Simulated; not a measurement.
# Mg in [Ne] 3s2: an all-electron calculation

What are the levels of neutral magnesium, how large are its shells, and how does its energy divide?

Program: a radial shooting solver on a logarithmic mesh, Libxc functionals. Level of theory: non-relativistic Kohn-Sham, r2SCAN, spin-polarised, spherical densities, point nucleus. These are calculated values, not measurements, unless marked.

### 1 The atom as given

| Item | Value |
| --- | --- |
| element | magnesium (Z = 12) |
| charge | 0 |
| electrons | 12 |
| configuration | [Ne] 3s2 |

Outer shells as boxes (Hund's rule):

Mg
```
[Ne] core
3s [↑↓]
```

### 2 Self-consistent calculation

Settings of this run:

```text
Z 12
configuration [Ne] 3s2
relativity non-relativistic
functional r2scan,r2scan
spin polarised
nucleus point
```

Command:

```sh
$ python run_ks.py task.json out
```

All runs below come from this command, one after another.

**Question.** What will this run give?

**Answer**, as computed:

| quantity | value |
| --- | --- |
| total energy | -200.04431 hartree |
| exchange-correlation share of it | 8.20 % |
| −T/E | 0.9982 |
| highest occupied level | 3s, -4.811 eV |
| most extended occupied level | 3s down, <r> = 3.18 bohr |
| radius at density 0.001 e/bohr³ | 4.55 bohr |
| maxima of the radial density | 3 |
| ionisation energy, NIST | 7.646 (exp.) eV |

The radial density shows 3 maxima for 3 occupied principal shells. −T/E = 0.9982, near the virial value of 1. Minus the highest eigenvalue, 4.811 eV, is 63 % of the tabulated ionisation energy (7.646 eV); the potential of a semilocal functional falls off too fast, so its top eigenvalue is too shallow. 

**Sources of the measured values.**

From NIST: ionisation energy of Mg 7.64624 eV.

Cost: the run behind this needed 0.11 s of wall time on one thread (processor not recorded).
